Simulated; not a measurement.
# Ta2O5: scans of the energy surface

The task, for Ta2O5: compute the harmonic modes and trace the energy along mode 1.

Method: DFT PBEsol, scalar-relativistic, plane waves, PAW.

5 further runs of the same task are left out: 4 that didn't finish, 1 set aside as unsound or not needed. Runs told in other sessions of the task aren't counted.

## Step 1: Starting point

The structure is tetragonal, space group I4/mmm (No. 139). Conventional cell: a = 5.241 Å, b = 5.241 Å, c = 9.583 Å, α = 90.00°, β = 90.00°, γ = 90.00°. Ta (site symmetry 4mm) has 5 O at 1.88 to 1.92 Å in its first shell of neighbours. O (site symmetry 4/mmm) has 2 Ta at 1.88 Å in its first shell of neighbours. Around O (site symmetry 2/m) lie 2 Ta at 1.92 Å.

Structure file:

```xyz
7
Lattice="-2.6204 2.6204 4.7914 2.6204 -2.6204 4.7914 2.6204 2.6204 -4.7914" Properties=species:S:1:pos:R:3 pbc="T T T"
Ta    0.0000    0.0000    1.8844
Ta    0.0000    0.0000    7.6985
O     0.0000    0.0000    0.0000
O    -1.3102    1.3102    2.3957
O     1.3102   -1.3102    2.3957
O     1.3102    1.3102   -2.3957
O     1.3102    1.3102    2.3957
```

It goes back to an entry of the Materials Project, which need not be the stable form.

This cell was relaxed beforehand with the same method: volume 18.80 Å³/atom, gap on the mesh 1.64 eV.

## Step 2: The reference cell

Reference values: F = -22423.5348 eV; pressure 0.00 GPa; largest force 0.003 eV/Å; gap on the mesh 1.64 eV. It was computed beforehand with the settings of the runs below.

## Step 3: Harmonic modes of this cell

Input file input.yaml:

```yaml
crystal:
  lattice:
    - [-2.6203668213, 2.6203668213, 4.7914432318]
    - [2.6203668213, -2.6203668213, 4.7914432318]
    - [2.6203668213, 2.6203668213, -4.7914432318]
  atoms:
    - { symbol: Ta, position: [0.1966381826, 0.1966381826, 0.0] }
    - { symbol: Ta, position: [0.8033618174, 0.8033618174, 0.0] }
    - { symbol: O, position: [0.0, 0.0, 0.0] }
    - { symbol: O, position: [0.5, 0.0, 0.0] }
    - { symbol: O, position: [0.0, 0.5, 0.0] }
    - { symbol: O, position: [0.0, 0.0, 0.5] }
    - { symbol: O, position: [0.5, 0.5, 0.5] }
basis:
  ecutwfc: 420
kpoints:
  mp_grid: { grid: [8, 8, 8] }
hamiltonian:
  xc: pbesol
scf:
  occupations: { method: gaussian, width: 0.05 }
output:
  eigenvalues: true
phonons:
  method: fd
  supercell: [1, 1, 1]
  amplitude: 0.02
  eigenvectors: true
  dielectric: false
```

Launch:

```bash
$ dft run input.yaml --threads 2 --pin off --max-ram 5120MiB --backend cpu --events-out ev --progress --plain --runs-dir out
```

What it wrote, shortened:

```text
Warning: RAYON_NUM_THREADS=2 ignored (pool sized by the plan → 2); use --threads N
[...]
Pseudopotentials: kind: paw
Pseudopotential: Ta, paw, valence charge 13, recommended cutoff 420 eV (normal), Ta.paw
Pseudopotential: O, paw, valence charge 6, recommended cutoff 420 eV (normal), O.paw
Functional definition: PBEsol
[...]
Crystal: 7 atoms, lattice volume = 131.598 Å³
Basis set: ecut = 420 eV, 2553 PW (Γ), exchange–correlation on 90×90×90 points (8 copies of the dense FFT grid, shifted against one another)
Bands: 35, of which v1, the nominal top of the filled ones, is band 28 counted from 1 (27 counted from 0)
Symmetry: 16 space group operations
k-points: 59 of 512
[...]
SCF iter   1: F=—  HF=-22423.577301 eV  |F-HF|=—  |Δ(HF+E_count)|=         —  Δρ=1.46e-2  dr2=2.31e-1  ethr=1.77e-3  ⟨swp⟩=5.9  Hψ=8626  notcnv=0
[...]
Symmetry: 2 space group operations
[...]
SCF iter  10: F=-22423.534180 eV  HF=-22423.534180 eV  |F-HF|=5.09e-11  |Δ(HF+E_count)|=  4.44e-10  Δρ=9.34e-8  dr2=1.47e-11  ethr=1.00e-12  ⟨swp⟩=4.3  Hψ=17161  notcnv=0
[...]
SCF converged after 10 iterations
Free energy (F): -22423.534797 eV
[...]
E sigma→0 (E₀):  -22423.534797 eV
Fermi energy:    5.133776 eV
[...]
--- Forces (eV/Å), atoms counted from 1 ---
  atom   1  Ta    -0.00000000     0.00000000     0.00337400
  atom   2  Ta    -0.00000000     0.00000000    -0.00337400
  atom   3  O     -0.00000000     0.00000000     0.00000000
  atom   4  O      0.00000000    -0.00000000     0.00000000
  atom   5  O      0.00000000    -0.00000000     0.00000000
  atom   6  O      0.00000000     0.00000000     0.00000000
  atom   7  O      0.00000000     0.00000000    -0.00000000
[...]
--- Band table (eV; the first three rows and the last of 59) ---
[...]
--- Phonons: 6 displaced members + reference (amplitude 0.02 Å, Σ member SCF iterations 57) ---
  symmetry images taken by strict's conditions (phonons.symmetry_images: auto; settled by no image being taken that strict refuses)
  ASR residual: 3.792e-2 → 0.000e0 eV/Å²; symmetrization residual: 1.866e-2 eV/Å²
  largest component of a force at the reference: 3.4e-3 eV/Å
  ASR residual per site (eV/Å²): 1.45e-2 1.45e-2 3.79e-2 2.37e-3 2.37e-3 2.37e-3 2.37e-3
  Γ frequencies (cm⁻¹): -178.28 -71.69 0.00 0.00 0.00 24.77 24.77 163.55 163.55 277.88 282.20 282.35 282.35 290.97 290.97 469.19 585.97 616.16 616.16 744.27 1037.96
  density of states and harmonic sums: on the 14×14×17 q-mesh, interpolated from the force constants of a 1×1×1 supercell (no non-analytic term)
  largest difference from the sums on the solved wave vectors: F 3.28e-1 eV, S 6.14e-4 and C_V 2.86e-4 eV/K
[...]
```

Wall time 2.9 min (2 threads of Arm Neoverse V2, shared host); peak memory 1.1 GiB.

The modes, lowest first (cm⁻¹, without the LO–TO term): 1: 178i, 2: 72i, 3: 0, 4: 0, 5: 0, 6: 25, 7: 25, 8: 164, 9: 164, 10: 278, 11: 282, 12: 282, 13: 282, 14: 291, 15: 291, 16: 469, 17: 586, 18: 616, 19: 616, 20: 744, 21: 1038. Three modes near zero are the rigid translations.

## Step 4: Setting up a frozen normal mode

Mode 1 of the phonon run on this cell, counted from the lowest, is frozen in: each atom moves by x times its row below, so x is the largest displacement.

```
atom      ux      uy      uz
 Ta1   0.000   0.000   0.000
 Ta2   0.000   0.000   0.000
  O3   0.000   0.000   0.000
  O4  -0.260   0.260  -0.930
  O5   0.260  -0.260  -0.930
  O6   0.260   0.260   0.930
  O7  -0.260  -0.260   0.930
```

## Step 5: Point x = -0.260 Å

Input file input.yaml:

```yaml
crystal:
  lattice:
    - [-2.6203668213, 2.6203668213, 4.7914432318]
    - [2.6203668213, -2.6203668213, 4.7914432318]
    - [2.6203668213, 2.6203668213, -4.7914432318]
  atoms:
    - { symbol: Ta, position: [0.1966381826, 0.1966381826, 0.0] }
    - { symbol: Ta, position: [0.8033618174, 0.8033618174, 0.0] }
    - { symbol: O, position: [0.0, 0.0, 0.0] }
    - { symbol: O, position: [0.5123017943, 0.0381460609, 0.0] }
    - { symbol: O, position: [0.0381460609, 0.5123017943, 0.0] }
    - { symbol: O, position: [-0.0381460609, -0.0381460609, 0.4741557334] }
    - { symbol: O, position: [0.4876982057, 0.4876982057, 0.5258442666] }
basis:
  ecutwfc: 420
kpoints:
  mp_grid: { grid: [8, 8, 8] }
hamiltonian:
  xc: pbesol
scf:
  occupations: { method: gaussian, width: 0.05 }
output:
  forces: true
  stress: true
  eigenvalues: true
```

Launch:

```bash
$ dft run input.yaml --threads 2 --pin off --max-ram 5120MiB --backend cpu --events-out ev --progress --plain --runs-dir out
```

What it wrote, shortened:

```text
Warning: RAYON_NUM_THREADS=2 ignored (pool sized by the plan → 2); use --threads N
[...]
[... 4 set-up lines as earlier in the session ...]
[...]
Crystal: 7 atoms, lattice volume = 131.598 Å³
Basis set: ecut = 420 eV, 2553 PW (Γ), exchange–correlation on 90×90×90 points (8 copies of the dense FFT grid, shifted against one another)
Bands: 35, of which v1, the nominal top of the filled ones, is band 28 counted from 1 (27 counted from 0)
Symmetry: 8 space group operations
Space group: I-42m (ITA 121), of the structure as read, at distance tolerance 5.1e-5 Å
k-points: 59 of 512 (time reversal used)
[...]
SCF iter   1: F=—  HF=-22423.737926 eV  |F-HF|=—  |Δ(HF+E_count)|=         —  Δρ=1.37e-2  dr2=2.14e-1  ethr=1.77e-3  ⟨swp⟩=5.8  Hψ=8657  notcnv=0
[...]
SCF iter   8: F=-22423.696984 eV  HF=-22423.696984 eV  |F-HF|=4.37e-9  |Δ(HF+E_count)|=   1.17e-6  Δρ=6.93e-6  dr2=7.05e-8  ethr=1.79e-10  ⟨swp⟩=7.5  Hψ=10368  notcnv=0
[...]
SCF converged after 8 iterations
Free energy (F): -22423.696984 eV
[...]
E sigma→0 (E₀):  -22423.696984 eV
Fermi energy:    4.932043 eV
[...]
--- Forces (eV/Å), atoms counted from 1 ---
  atom   1  Ta    -0.00000000    -0.00000000     0.84020333
  atom   2  Ta    -0.00000000     0.00000000    -0.84020333
  atom   3  O     -0.00000000     0.00000000    -0.00000000
  atom   4  O      0.09879510    -0.09879510     0.11974476
  atom   5  O     -0.09879510     0.09879510     0.11974476
  atom   6  O     -0.09879510    -0.09879510    -0.11974476
  atom   7  O      0.09879510     0.09879510    -0.11974476
[...]
--- Stress (GPa, compression-positive) ---
       -4.909734       0.000000       0.000000
       -0.000000      -4.909734       0.000000
        0.000000       0.000000      -0.480236
  P = ⅓ Tr σ = -3.4332 GPa (-34.332 kbar)
--- Band table (eV; the first three rows and the last of 59) ---
[...]
```

Wall time 12 s (2 threads of Arm Neoverse V2, shared host); peak memory 0.49 GiB.

## Step 6: At x = 0.195 Å

Input file input.yaml:

```yaml
crystal:
  lattice:
    - [-2.6203668213, 2.6203668213, 4.7914432318]
    - [2.6203668213, -2.6203668213, 4.7914432318]
    - [2.6203668213, 2.6203668213, -4.7914432318]
  atoms:
    - { symbol: Ta, position: [0.1966381826, 0.1966381826, 0.0] }
    - { symbol: Ta, position: [0.8033618174, 0.8033618174, 0.0] }
    - { symbol: O, position: [0.0, 0.0, 0.0] }
    - { symbol: O, position: [0.4907736543, -0.0286095457, 0.0] }
    - { symbol: O, position: [-0.0286095457, 0.4907736543, 0.0] }
    - { symbol: O, position: [0.0286095457, 0.0286095457, 0.5193831999] }
    - { symbol: O, position: [0.5092263457, 0.5092263457, 0.4806168001] }
basis:
  ecutwfc: 420
kpoints:
  mp_grid: { grid: [8, 8, 8] }
hamiltonian:
  xc: pbesol
scf:
  occupations: { method: gaussian, width: 0.05 }
output:
  forces: true
  stress: true
  eigenvalues: true
  write_density: true
  write_potential: true
  elf: true
  volumetric_format: npy
```

Launch:

```bash
$ dft run input.yaml --threads 2 --pin off --max-ram 5120MiB --backend cpu --events-out ev --progress --plain --runs-dir out
```

What it wrote:

```text
Warning: RAYON_NUM_THREADS=2 ignored (pool sized by the plan → 2); use --threads N
Engine: dft, aarch64-unknown-linux-gnu
[... 4 set-up lines as earlier in the session ...]
  exchange = pbesol_x
  correlation = pbesol_c
Crystal: 7 atoms, lattice volume = 131.598 Å³
Basis set: ecut = 420 eV, 2553 PW (Γ), exchange–correlation on 90×90×90 points (8 copies of the dense FFT grid, shifted against one another)
Bands: 35, of which v1, the nominal top of the filled ones, is band 28 counted from 1 (27 counted from 0)
[... 2 set-up lines as earlier in the session ...]
k-points: 59 of 512 (time reversal used)
Non-local potential: Ta, projectors of the file, l = 0: 3, l = 1: 2, l = 2: 2, l = 3: 1
Non-local potential: O, projectors of the file, l = 0: 2, l = 1: 2, l = 2: 1
PAW form: soft (Blöchl's): semilocal exchange-correlation on the pseudo side does not see the compensation charge
PAW frozen core: Ta, regenerated for the run's functional, and the local potential with it (the file was generated under x = pbe(κ = 0.804, μ = 0.2195149727645171), c = pbe(β = 0.06672455060314922))
PAW frozen core: O, regenerated for the run's functional, and the local potential with it (the file was generated under x = pbe(κ = 0.804, μ = 0.2195149727645171), c = pbe(β = 0.06672455060314922))
PAW one-centre angular grid: Ta, 590 points (default); XC on 64 Gauss nodes
PAW one-centre angular grid: O, 110 points (default); XC on 64 Gauss nodes
Initial density: superposition of atomic densities (neutral atoms: chi_scale 0, normalization atom), corrected by the library's trained network
Initial wavefunctions: pseudopotential atomic-orbital guess
Functional: x = pbesol(κ = 0.804, μ = 0.12345679012345678), c = pbesol(β = 0.046)
SCF iter   1: F=—  HF=-22423.687667 eV  |F-HF|=—  |Δ(HF+E_count)|=         —  Δρ=1.40e-2  dr2=2.20e-1  ethr=1.77e-3  ⟨swp⟩=5.8  Hψ=8664  notcnv=0
preconditioner: auto → Resta (q_TF=auto, 2.366 Å⁻¹)  ε∞=4.4  [insulator: Δε(μ)=1.531 eV  Ē_g=11.102 eV  σ=0.050 eV  W_gap=1.00  n_scr=30 (ndim 8)  ℏωp=20.5 eV  f_vac=0.306  D(μ)=0.00/eV (n_scr^D=0)  ε∞_Penn≈4.4]
SCF iter   2: F=—  HF=-22423.648182 eV  |F-HF|=—  |Δ(HF+E_count)|=   3.95e-2  Δρ=4.89e-3  dr2=2.33e-2  ethr=3.92e-4  ⟨swp⟩=2.0  Hψ=3810  notcnv=0  defer=120
SCF iter   3: F=—  HF=-22423.643920 eV  |F-HF|=—  |Δ(HF+E_count)|=   4.26e-3  Δρ=1.42e-3  dr2=1.55e-3  ethr=4.17e-5  ⟨swp⟩=2.0  Hψ=3078  notcnv=0  defer=120
SCF iter   4: F=—  HF=-22423.645838 eV  |F-HF|=—  |Δ(HF+E_count)|=   1.92e-3  Δρ=3.72e-4  dr2=2.52e-4  ethr=2.76e-6  ⟨swp⟩=2.2  Hψ=3291  notcnv=0  defer=120
SCF iter   5: F=—  HF=-22423.646023 eV  |F-HF|=—  |Δ(HF+E_count)|=   1.85e-4  Δρ=2.49e-4  dr2=1.01e-4  ethr=4.51e-7  ⟨swp⟩=2.0  Hψ=3020  notcnv=0  defer=120
SCF iter   6: F=—  HF=-22423.646116 eV  |F-HF|=—  |Δ(HF+E_count)|=   9.26e-5  Δρ=9.34e-5  dr2=1.65e-5  ethr=1.79e-7  ⟨swp⟩=2.0  Hψ=3074  notcnv=0  defer=120
SCF iter   7: F=—  HF=-22423.646300 eV  |F-HF|=—  |Δ(HF+E_count)|=   1.84e-4  Δρ=2.80e-5  dr2=1.52e-6  ethr=2.94e-8  ⟨swp⟩=2.0  Hψ=2670  notcnv=0  defer=120
SCF iter   8: F=-22423.646301 eV  HF=-22423.646301 eV  |F-HF|=1.51e-9  |Δ(HF+E_count)|=   1.38e-6  Δρ=7.18e-6  dr2=7.59e-8  ethr=1.79e-10  ⟨swp⟩=13.3  Hψ=16118  notcnv=0
SCF 1 converged in 8 iterations: F = -22423.646301 eV  dr2 = 7.59e-8
SCF converged after 8 iterations
Free energy (F): -22423.646301 eV
Harris-Foulkes:  -22423.646301 eV  (|F-HF|=1.51e-9)
Internal energy: -22423.646301 eV  (E = F + TS)
E sigma→0 (E₀):  -22423.646301 eV
Fermi energy:    5.012450 eV
--- Per-component energies (eV) ---
  E_band       = -737.021185
  E_kinetic    = 1594.421550
  E_local      = -5676.262305  (includes V_loc(G=0)·N_el)
  E_nonlocal   = 277.224689
  E_hartree    = 2172.139832
  E_xc         = -791.753074
  E_vxc        = -866.139346  (∫ρ·V_xc dr)
  E_paw        = -17308.238608  (= ΣΔE_a)
  E_vpaw       = -410.554430  (= ΣTr[D̂ρ^β])
  E_aug_tail   = 0.012547  (compensation charges beyond the density's cutoff)
  E_ewald      = -2691.794665
  E_core_change = 0.603732  (= ΣΔE_core)
  E_smearing   = -0.000000  (= −TS)
  E_closure    = -0.000000  (closes the sum)
  Σ components = -22423.646301   (vs F -22423.646301, Δ=0.00e0)
--- Forces (eV/Å), atoms counted from 1 ---
  atom   1  Ta     0.00000000    -0.00000000     0.50456972
  atom   2  Ta     0.00000000     0.00000000    -0.50456972
  atom   3  O      0.00000000     0.00000000     0.00000000
  atom   4  O     -0.08036724     0.08036724    -0.18586805
  atom   5  O      0.08036724    -0.08036724    -0.18586805
  atom   6  O      0.08036724     0.08036724     0.18586805
  atom   7  O     -0.08036724    -0.08036724     0.18586805
  max |Σ_I F_I| component: 5.55e-17 eV/Å
--- Stress (GPa, compression-positive) ---
       -2.905923      -0.000000       0.000000
        0.000000      -2.905923       0.000000
        0.000000       0.000000      -0.197662
  P = ⅓ Tr σ = -2.0032 GPa (-20.032 kbar)
--- Band table (eV; the first three rows and the last of 59) ---
  k-point 0: bands = ["-64.0281", "-64.0263", "-30.8834", "-30.7769", "-30.6687", "-30.6687", "-30.5531", "-30.5531", "-14.2800", "-13.5877", "-13.1477", "-12.2703", "-12.2703", "-1.9779", "-1.9718", "-1.7343", "-1.0926", "-0.8846", "-0.8846", "0.9904", "1.0260", "1.0260", "2.1387", "2.1387", "2.4950", "2.9261", "2.9261", "4.1067", "5.9094", "6.7224", "6.7224", "7.2876", "8.4933", "10.3034", "10.4984"]
  k-point 1: bands = ["-64.0280", "-64.0264", "-30.8833", "-30.7787", "-30.6697", "-30.6514", "-30.5695", "-30.5524", "-14.2471", "-13.5323", "-13.0835", "-12.4621", "-12.2773", "-1.9713", "-1.8710", "-1.5519", "-0.9647", "-0.8324", "-0.6889", "0.6004", "1.0253", "1.0411", "1.8379", "2.1130", "2.4599", "2.6061", "2.8905", "3.9645", "6.2733", "6.6897", "6.8475", "7.6202", "8.7355", "10.0160", "10.1526"]
  k-point 2: bands = ["-64.0278", "-64.0266", "-30.8824", "-30.7807", "-30.6719", "-30.6279", "-30.5926", "-30.5505", "-14.1930", "-13.4363", "-12.9198", "-12.8115", "-12.2943", "-1.9678", "-1.8461", "-1.1933", "-0.9192", "-0.3568", "-0.1560", "-0.0641", "0.9785", "1.0243", "1.6041", "1.8946", "2.1874", "2.1911", "2.6344", "3.5140", "6.5602", "7.1366", "7.5618", "8.2490", "8.9624", "9.4583", "9.7172"]
  k-point 58: bands = ["-64.0277", "-64.0268", "-30.8754", "-30.7855", "-30.6727", "-30.6727", "-30.5492", "-30.5492", "-14.0892", "-13.7931", "-13.1372", "-12.2721", "-12.2721", "-2.1378", "-1.7965", "-1.7073", "-1.1213", "-0.1514", "-0.1514", "0.0642", "0.0642", "0.5278", "2.0334", "2.0334", "2.5822", "2.9260", "2.9260", "4.1145", "6.0269", "8.2554", "8.2554", "9.2807", "9.2807", "9.3352", "9.3625"]
```

Run time: 17 s. Hardware: 2 threads of Arm Neoverse V2, shared host; peak memory 0.5 GiB.

Axes a, b and c in the maps are those of this run's conventional cell (a, b, c = 5.241, 5.241, 9.583 Å).

Density in a lattice plane of the grid's cell (edges 5.24 and 9.58 Å, at 0.000 of the third edge), which holds Ta and O.

Values in e/Å³, 12 rows by 6 columns:
```
1.26 0.22 0.02 0.00 0.02 0.22
4.17 0.89 0.06 0.01 0.06 0.89
4.05 0.58 0.11 0.02 0.11 0.58
0.10 0.09 0.05 0.01 0.05 0.09
0.01 0.01 0.01 0.00 0.01 0.01
0.00 0.00 0.00 0.00 0.00 0.00
0.01 0.01 0.01 0.00 0.01 0.01
0.10 0.09 0.05 0.01 0.05 0.09
4.05 0.58 0.11 0.02 0.11 0.58
4.17 0.89 0.06 0.01 0.06 0.89
1.26 0.22 0.02 0.00 0.02 0.22
7.66 0.54 0.01 0.00 0.01 0.54
```
Columns run along the first of these edges and rows up along the second, over one cell in 6 and 12 even steps from the bottom left corner. Atoms in the plane (fractional): Ta at (0.00, 0.20), Ta at (0.00, 0.80), O at (0.00, 0.00).

ELF in the same plane.

Values, 12 rows by 6 columns:
```
0.49 0.25 0.02 0.00 0.02 0.25
0.32 0.41 0.06 0.00 0.06 0.41
0.73 0.19 0.06 0.01 0.06 0.19
0.05 0.09 0.04 0.00 0.04 0.09
0.01 0.03 0.01 0.00 0.01 0.03
0.00 0.00 0.00 0.00 0.00 0.00
0.01 0.03 0.01 0.00 0.01 0.03
0.05 0.09 0.04 0.00 0.04 0.09
0.73 0.19 0.06 0.01 0.06 0.19
0.32 0.41 0.06 0.00 0.06 0.41
0.49 0.25 0.02 0.00 0.02 0.25
0.20 0.75 0.06 0.00 0.06 0.75
```
Columns run along the first of these edges and rows up along the second, over one cell in 6 and 12 even steps from the bottom left corner. Atoms in the plane (fractional): Ta at (0.00, 0.20), Ta at (0.00, 0.80), O at (0.00, 0.00).

Both are smooth fields of the valence electrons: close to the nuclei they are not physical.

The highest ELF values outside the cores: 0.84 beside O, off the lines to its neighbours, 0.6 Å from O; 0.83 in the shell around O, 0.6 Å from O.

## Step 7: At x = -0.130 Å

Input file input.yaml:

```yaml
crystal:
  lattice:
    - [-2.6203668213, 2.6203668213, 4.7914432318]
    - [2.6203668213, -2.6203668213, 4.7914432318]
    - [2.6203668213, 2.6203668213, -4.7914432318]
  atoms:
    - { symbol: Ta, position: [0.1966381826, 0.1966381826, 0.0] }
    - { symbol: Ta, position: [0.8033618174, 0.8033618174, 0.0] }
    - { symbol: O, position: [0.0, 0.0, 0.0] }
    - { symbol: O, position: [0.5061508971, 0.0190730304, 0.0] }
    - { symbol: O, position: [0.0190730304, 0.5061508971, 0.0] }
    - { symbol: O, position: [-0.0190730304, -0.0190730304, 0.4870778667] }
    - { symbol: O, position: [0.4938491029, 0.4938491029, 0.5129221333] }
basis:
  ecutwfc: 420
kpoints:
  mp_grid: { grid: [8, 8, 8] }
hamiltonian:
  xc: pbesol
scf:
  occupations: { method: gaussian, width: 0.05 }
output:
  forces: true
  stress: true
  eigenvalues: true
```

Launch:

```bash
$ dft run input.yaml --threads 2 --pin off --max-ram 5120MiB --backend cpu --events-out ev --progress --plain --runs-dir out
```

What it wrote, shortened:

```text
Warning: RAYON_NUM_THREADS=2 ignored (pool sized by the plan → 2); use --threads N
[...]
[... 4 set-up lines as earlier in the session ...]
[...]
Crystal: 7 atoms, lattice volume = 131.598 Å³
Basis set: ecut = 420 eV, 2553 PW (Γ), exchange–correlation on 90×90×90 points (8 copies of the dense FFT grid, shifted against one another)
Bands: 35, of which v1, the nominal top of the filled ones, is band 28 counted from 1 (27 counted from 0)
[... 2 set-up lines as earlier in the session ...]
k-points: 59 of 512 (time reversal used)
[...]
SCF iter   1: F=—  HF=-22423.633531 eV  |F-HF|=—  |Δ(HF+E_count)|=         —  Δρ=1.43e-2  dr2=2.25e-1  ethr=1.77e-3  ⟨swp⟩=5.8  Hψ=8666  notcnv=0
[...]
SCF iter   8: F=-22423.591586 eV  HF=-22423.591586 eV  |F-HF|=6.45e-9  |Δ(HF+E_count)|=   1.48e-6  Δρ=7.52e-6  dr2=8.47e-8  ethr=1.79e-10  ⟨swp⟩=8.1  Hψ=9922  notcnv=0
[...]
SCF converged after 8 iterations
Free energy (F): -22423.591586 eV
[...]
E sigma→0 (E₀):  -22423.591586 eV
Fermi energy:    5.076826 eV
[...]
--- Forces (eV/Å), atoms counted from 1 ---
  atom   1  Ta    -0.00000000    -0.00000000     0.23829644
  atom   2  Ta    -0.00000000     0.00000000    -0.23829644
  atom   3  O     -0.00000000    -0.00000000    -0.00000000
  atom   4  O      0.05833813    -0.05833813     0.17693793
  atom   5  O     -0.05833813     0.05833813     0.17693793
  atom   6  O     -0.05833813    -0.05833813    -0.17693793
  atom   7  O      0.05833813     0.05833813    -0.17693793
[...]
--- Stress (GPa, compression-positive) ---
       -1.344643      -0.000000       0.000000
        0.000000      -1.344643       0.000000
       -0.000000       0.000000      -0.060995
  P = ⅓ Tr σ = -0.9168 GPa (-9.168 kbar)
--- Band table (eV; the first three rows and the last of 59) ---
[...]
```

It took 12 s on 2 threads of Arm Neoverse V2, shared host; peak memory 0.49 GiB.

[end of part 1 of 2]
